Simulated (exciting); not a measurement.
MoPt3, 4 atoms in the cell. The structure is cubic, space group Pm-3m (No. 221). The conventional cell has a = 3.980 Å, b = 3.980 Å, c = 3.980 Å, α = 90.00°, β = 90.00°, γ = 90.00°. Around Pt (site symmetry 4/mmm) lie 8 Pt at 2.81 Å and 4 Mo at 2.81 Å. Mo (site symmetry m-3m) is surrounded by 12 Pt at 2.81 Å. The cell comes from a database or a generator and needn't be the stable form of this composition.

- Program: exciting sodium
- Task: single point
- Functional: PBEsol
- Potentials or basis: all-electron LAPW+lo, shipped species files, valence relativity iora*
- rgkmax: 9
- k mesh: 7 × 7 × 7
- Occupations: fermi-dirac, width 0.05 eV
- Spin: no spin polarisation
- gmaxvr (cutoff of density and potential): 14 1/bohr
- lmaxapw (and lmaxmat): 10
- lmaxvr: 8
- nempty: 30
- Valence relativity: iora*
- epsengy: 1e-05 Ha
- epspot: 1e-05 Ha
- maxscl: 60
- Muffin-tin radii: Pt 2.3, Mo 2.3 bohr

Potentials or basis: all-electron LAPW+lo, shipped species files, valence relativity iora*.

Command:

```bash
$ OMP_NUM_THREADS=1 exciting_smp
```

Hardware: 1 thread of Arm Neoverse V2, on a shared host.

Problem. Estimate the wall time of this run.

Solution. It took 5.4 min on 1 thread of Arm Neoverse V2 (shared host), peak memory 0.2 GiB. Counts: scf iterations 18, plane waves 441.
